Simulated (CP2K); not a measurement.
# VWC2 under changes of volume

One of the cells (9.834 Å³/atom); the others are scaled copies at fixed shape and fractional positions:

```
W V C
1.0
     5.23563    0.00000    0.00000
     4.35650    2.90392    0.00000
     4.35650    1.31889    2.58714
W V C
1 1 2
Direct
  0.00000 0.00000 0.00000
  0.50000 0.50000 0.50000
  0.24649 0.24649 0.24649
  0.75351 0.75351 0.75351
```

The cell comes from a database or a generator and needn't be the stable form of this composition.

* Program: CP2K 2026.2
* Functional: PBEsol
* Potentials or basis: GTH_POTENTIALS W GTH-PBE-q14; POTENTIAL_UZH V GTH-PBE-q13, C GTH-PBE-q4; TZVP-MOLOPT-SR-GTH, TZVP-MOLOPT-PBE-GTH basis
* Density cutoff: 6123 eV
* k mesh: 10 × 10 × 10
* Occupations: fermi-dirac, width 0.05 eV
* Spin: collinear spin, ferromagnetic start
* Starting moments: [0.0, 2.0, 0.0, 0.0] μB

| volume (Å³/atom) | energy over the lowest point (meV/atom) | pressure (GPa) | largest force (eV/Å) |
| --- | --- | --- | --- |
| 9.244 | ? | ? | ? |
| 9.440 | 0.00 | 3.6 | 0.072 |
| 9.637 | 0.24 | -3.8 | 0.162 |
| 9.834 | 9.10 | -10.4 | 0.245 |
| 10.030 | 25.71 | -16.4 | 0.321 |
| 10.227 | 49.27 | -21.8 | 0.391 |
| 10.424 | 79.05 | -26.6 | 0.456 |

Problem. What does the run at 9.244 Å³/atom give?

Solution. Energy over the lowest point 9.38 meV/atom; pressure 11.9 GPa; largest force 0.025 eV/Å.

Worked out: A Birch-Murnaghan fit of order 3 (a polynomial in V^(-2/3)) to the other rows has its minimum at 9.53 Å³/atom with B0 = V·E''(V) = 363 GPa and B' = 4.5 at fixed shape and positions, which overstates the stiffness. It gives 9.44 meV/atom at 9.244 Å³/atom, against the run's 9.38, and -dE/dV = 12.0 GPa, against 11.9.

Energies are extrapolated to zero smearing.

Caveats: the potentials were made for another functional, which shifts forces and pressure; the basis of atomic orbitals isn't converged, which shifts pressures, moduli and gaps.

Timing: 7 timed runs behind this (PBEsol single point; inputs of 4 atoms) took 3.7 to 5.4 min of wall time each (median 3.9 min), on 3 MPI ranks of Arm Neoverse V2. Launch command: `OMP_NUM_THREADS=1 mpirun -n 3 cp2k.psmp -i vwc2_eos.inp -o vwc2_eos.out`. The hosts were shared, so the times are rough.
